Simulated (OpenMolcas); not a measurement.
# Se⁺: RASSCF and RASPT2 terms and fine-structure levels

Which level of Se⁺ lies lowest, and where do the others fall? The reference wave functions come first, then spin-orbit coupling, then second-order correlation under several settings.

The numbers are computed with OpenMolcas 26.06 (state-averaged RASSCF and RASPT2, spin-orbit coupling by RASSI with atomic mean-field integrals), except any that are marked as measured or tabulated.

### Step 1. Starting point

```
Species                           : Se⁺ (selenium, Z = 34, 33 electrons)
Basis                             : ANO-RCC [9s8p6d4f2g], 109 functions
Scalar Hamiltonian                : DKH2, point nucleus
Inactive shells                   : 1s 2s 2p 3s 3p 3d
Active space                      : 5 electrons in 9 orbitals (RAS2 4s 4p; RAS3 4d, at most 2 electrons)
Some configurations of this space : 4p5, 4s 4p4, 4s2 4p3
Orbitals                          : optimised for each spin and parity, averaged over the low roots
```

Outer shells as boxes (Hund's rule):

4p5
```
4p [↑↓][↑↓][↑ ]
```

4s 4p4
```
4s [↑ ]
4p [↑↓][↑ ][↑ ]
```

4s2 4p3
```
4s [↑↓]
4p [↑ ][↑ ][↑ ]
```

Each step is its own input file, run in one work folder so that later steps find the files of earlier ones. Labels, J, g values, rates, χT and fits are worked out afterwards by a script from the matrices that RASSI stores.

### Step 2. One- and two-electron integrals

a.inp

```
&GATEWAY
Coord
1

Se 0.0 0.0 0.0
Basis=ANO-RCC
Group=XYZ
NoMove
AngMom=0.0 0.0 0.0
AMFI
&SEWARD
```

On the command line:

```bash
$ OMP_NUM_THREADS=1 MOLCAS_MEM=2252 MOLCAS_PROJECT=a pymolcas a.inp > a.log
```

Standard output:

```text
Basis set label: SE.ANO-RCC.........

      Electronic valence basis set:
      ------------------
      Associated Effective Charge  34.000000 au
      Associated Actual Charge     34.000000 au
      Nuclear Model: Point charge

      Shell  nPrim  nBasis  Cartesian Spherical Contaminant
         s      20       9        X
         p      17       8        X
         d      11       6                 X
         f       4       4                 X
         g       2       2                 X
                  Relativistic Douglas-Kroll-Hess integrals:
                    - DKH order of Hamiltonian: 2
                    - DKH order of Properties : 0
                  Atomic mean-field integrals
```

### Step 3. A small preliminary run for start orbitals

a.inp

```
&RASSCF
FileOrb=start.orb
Symmetry=2
Spin=4
nActEl=5 0 0
Inactive=8 6
Ras2=1 3
CIRoot=1 1 1
SDav=1
CIMx=300
Iter=120 100
PrWF=0.3
OrbListing=Nothing
MaxOrb=0
Atom
>>> COPY $Project.JobIph JOBPRE
```

On the command line:

```bash
$ OMP_NUM_THREADS=1 MOLCAS_MEM=2252 MOLCAS_PROJECT=a pymolcas a.inp > a.log
```

Its output is not shown; its orbitals start the next step.

### Step 4. Reference wave functions, quartets of odd parity, 1 root

a.inp

```
&RASSCF
FileOrb=start.orb
Symmetry=2
Spin=4
nActEl=5 0 2
Inactive=8 6
Ras2=1 3
Ras3=5 0
CIRoot=1 1 1
SDav=186
CIMx=300
Iter=120 100
PrWF=0.3
OrbListing=Nothing
MaxOrb=0
Thrs=2.0e-7 1.0e-1 5.0e-4
Atom
>>> COPY $Project.JobIph JOB001
```

Standard output, shortened:

```text
[...]
      Number of active orbitals                  9
[...]
      Spin quantum number                      1.5
[...]
      Active orbitals                            6   3
[...]
      Number of CSFs                           186
      Number of root(s) required                 1
[...]
      Convergence after  4 iterations
[...]
      Natural orbitals and occupation numbers for root  1
      sym 1:   1.965070   0.009498   0.009498   0.009498   0.009498   0.009498
      sym 2:   0.995814   0.995814   0.995814
::    RASSCF root number  1 Total energy:  -2427.72764653
```

### Step 5. RASSCF: doublets of odd parity, 8 roots

a.inp

```
&RASSCF
FileOrb=start.orb
Symmetry=2
Spin=2
nActEl=5 0 2
Inactive=8 6
Ras2=1 3
Ras3=5 0
CIRoot=8 8 1
SDav=381
CIMx=300
Iter=120 100
PrWF=0.3
OrbListing=Nothing
MaxOrb=0
Thrs=2.0e-7 1.0e-1 5.0e-4
Atom
>>> COPY $Project.JobIph JOB002
```

On the command line:

```bash
$ OMP_NUM_THREADS=1 MOLCAS_MEM=2252 MOLCAS_PROJECT=a pymolcas a.inp > a.log
```

Standard output, shortened:

```text
[...]
      Number of active orbitals                  9
[...]
      Spin quantum number                      0.5
[...]
      Active orbitals                            6   3
[...]
      Number of CSFs                           381
      Number of root(s) required                 8
[...]
      Convergence after  7 iterations
[...]
      Natural orbitals and occupation numbers for root  1
      sym 1:   1.964756   0.005098   0.008159   0.018771   0.010896   0.010329
      sym 2:   0.994040   0.993959   0.993993
      Natural orbitals and occupation numbers for root  2
      sym 1:   1.964756   0.010217   0.008342   0.010896   0.005027   0.018771
      sym 2:   0.993990   0.994041   0.993961
      Natural orbitals and occupation numbers for root  3
      sym 1:   1.964756   0.009373   0.009386   0.010896   0.018771   0.004827
      sym 2:   0.993974   0.994044   0.993974
::    RASSCF root number  1 Total energy:  -2427.65039678
::    RASSCF root number  2 Total energy:  -2427.65039678
[...]
::    RASSCF root number  5 Total energy:  -2427.65039678
::    RASSCF root number  6 Total energy:  -2427.60639218
::    RASSCF root number  7 Total energy:  -2427.60639218
::    RASSCF root number  8 Total energy:  -2427.60639218
```

### Step 6. RASSCF: quartets of even parity, 3 roots

a.inp

```
&RASSCF
FileOrb=start.orb
Symmetry=1
Spin=4
nActEl=5 0 2
Inactive=8 6
Ras2=1 3
Ras3=5 0
CIRoot=3 3 1
SDav=198
CIMx=300
Iter=120 100
PrWF=0.3
OrbListing=Nothing
MaxOrb=0
Thrs=2.0e-7 1.0e-1 5.0e-4
Atom
>>> COPY $Project.JobIph JOB003
```

Standard output, shortened:

```text
[...]
      Number of active orbitals                  9
[...]
      Spin quantum number                      1.5
[...]
      Active orbitals                            6   3
[...]
      Number of CSFs                           198
      Number of root(s) required                 3
[...]
      Convergence after  4 iterations
[...]
      Natural orbitals and occupation numbers for root  1
      sym 1:   1.133162   0.052852   0.052852   0.068298   0.005745   0.005745
      sym 2:   0.953964   1.773417   0.953964
      Natural orbitals and occupation numbers for root  2
      sym 1:   1.133162   0.005745   0.052852   0.068298   0.052852   0.005745
      sym 2:   0.953964   0.953964   1.773417
      Natural orbitals and occupation numbers for root  3
      sym 1:   1.133162   0.052852   0.005745   0.005745   0.052852   0.068298
      sym 2:   1.773417   0.953964   0.953964
::    RASSCF root number  1 Total energy:  -2427.34674721
::    RASSCF root number  2 Total energy:  -2427.34674721
::    RASSCF root number  3 Total energy:  -2427.34674721
```

### Step 7. RASSCF: doublets of even parity, 8 roots

a.inp

```
&RASSCF
FileOrb=start.orb
Symmetry=1
Spin=2
nActEl=5 0 2
Inactive=8 6
Ras2=1 3
Ras3=5 0
CIRoot=8 8 1
SDav=354
CIMx=300
Iter=120 100
PrWF=0.3
OrbListing=Nothing
MaxOrb=0
Thrs=2.0e-7 1.0e-1 5.0e-4
Atom
>>> COPY $Project.JobIph JOB004
```

Standard output, shortened:

```text
[...]
      Number of active orbitals                  9
[...]
      Spin quantum number                      0.5
[...]
      Active orbitals                            6   3
[...]
      Number of CSFs                           354
      Number of root(s) required                 8
[...]
      Convergence after  7 iterations
[...]
      Natural orbitals and occupation numbers for root  1
      sym 1:   1.373943   0.039707   0.102945   0.102956   0.038053   0.144348
      sym 2:   0.506708   1.356501   1.334838
      Natural orbitals and occupation numbers for root  2
      sym 1:   1.373941   0.081225   0.081964   0.102914   0.144392   0.017517
      sym 2:   0.781469   1.625435   0.791143
      Natural orbitals and occupation numbers for root  3
      sym 1:   1.373941   0.144392   0.081173   0.102914   0.082016   0.017517
      sym 2:   0.780792   0.791828   1.625427
::    RASSCF root number  1 Total energy:  -2427.24874857
::    RASSCF root number  2 Total energy:  -2427.24874857
[...]
::    RASSCF root number  5 Total energy:  -2427.24874857
::    RASSCF root number  6 Total energy:  -2427.22422451
::    RASSCF root number  7 Total energy:  -2427.22422451
::    RASSCF root number  8 Total energy:  -2427.22422451
```

### Step 8. State interaction with spin-orbit coupling

a.inp

```
&RASSI
NrOfJobIphs=4 1 8 3 8
1
1 2 3 4 5 6 7 8
1 2 3
1 2 3 4 5 6 7 8
IphNames
JOB001
JOB002
JOB003
JOB004
EJob
SpinOrbit
DIPRint=1.0
SOCoupling=1000.0
Subsets=2
MEES
Property=10
'ANGMOM' 1 'ANGMOM' 2 'ANGMOM' 3 'MLTPL  1' 1 'MLTPL  1' 2 'MLTPL  1' 3
'AMFI' 1 'AMFI' 2 'AMFI' 3 'MLTPL  2' 6
SOProperty=3
'ANGMOM' 1 'ANGMOM' 2 'ANGMOM' 3
```

Standard output, shortened:

```text
[...]
Eigenvalues of complex Hamiltonian:
   -----------------------------------
  (Shifted by EMIN (a.u.) =      -2427.7276465282)
 SO State       Relative EMIN(au)   Rel lowest level(eV)    D:o, cm**(-1)     J-value
     1            -0.0006587243        0.0000000000              0.0000         1.1
     2            -0.0006587243        0.0000000000              0.0000         1.2
     3            -0.0006587243        0.0000000000              0.0000         1.3
     4            -0.0006587243        0.0000000000              0.0000         1.1
     5             0.0751450236        2.0627250641          16636.9996         1.0
     6             0.0751450236        2.0627250630          16636.9996         1.3
     7             0.0751450236        2.0627250630          16636.9996         1.3
     8             0.0751450236        2.0627250641          16636.9996         1.0
     9             0.0772512193        2.1200375672          17099.2561         1.9
    10             0.0772512193        2.1200375672          17099.2561         1.9
    11             0.0772512193        2.1200375672          17099.2561         2.1
[...]
```

These steps: 46 s of run time, 1 thread of Arm Neoverse V1, shared host.

Spin-free terms, from the roots grouped by L:

```
configuration  term  E (cm-1)
      4s2 4p3   4S*       0.0
      4s2 4p3   2D*     16954
      4s2 4p3   2P*     26612
       4s 4p4    4P     83598
```

Fine-structure levels, from the RASSI matrices grouped by J:

| Configuration | Term | J | E (cm-1) | g | Leading % | Second |
| --- | --- | --- | --- | --- | --- | --- |
| 4s2 4p3 | 4S* | 3/2 | 0.0 | 1.999 | 99 |  |
| 4s2 4p3 | 2D* | 3/2 | 16637 | 0.823 | 96 | 4 2P* |
| 4s2 4p3 | 2D* | 5/2 | 17099 | 1.200 | 100 |  |
| 4s2 4p3 | 2P* | 1/2 | 26783 | 0.666 | 100 |  |
| 4s2 4p3 | 2P* | 3/2 | 27350 | 1.314 | 95 | 4 2D* |
| 4s 4p4 | 4P | 5/2 | 82769 | 1.600 | 100 |  |
| 4s 4p4 | 4P | 3/2 | 84326 | 1.734 | 100 |  |
| 4s 4p4 | 4P | 1/2 | 85244 | 2.670 | 100 |  |

The table of levels holds 8 of 12 computed; the rest, higher up, is left out.

Orbitals of the lowest block:

```
shell     space  energy (hartree)  mean occupation  ⟨r²⟩ (bohr²)
   1s  inactive         -468.3947            2.000       0.00258
   2s  inactive          -62.7064            2.000        0.0449
   2p  inactive          -55.0268            6.000        0.0358
   3s  inactive           -9.5863            2.000         0.374
   3p  inactive           -7.0947            6.000         0.404
   3d  inactive           -2.9679           10.000         0.483
   4s      RAS2                              1.965          3.63
   4p      RAS2                              2.987          5.01
   4d      RAS3                              0.047          4.91
```

[end of part 1 of 3]
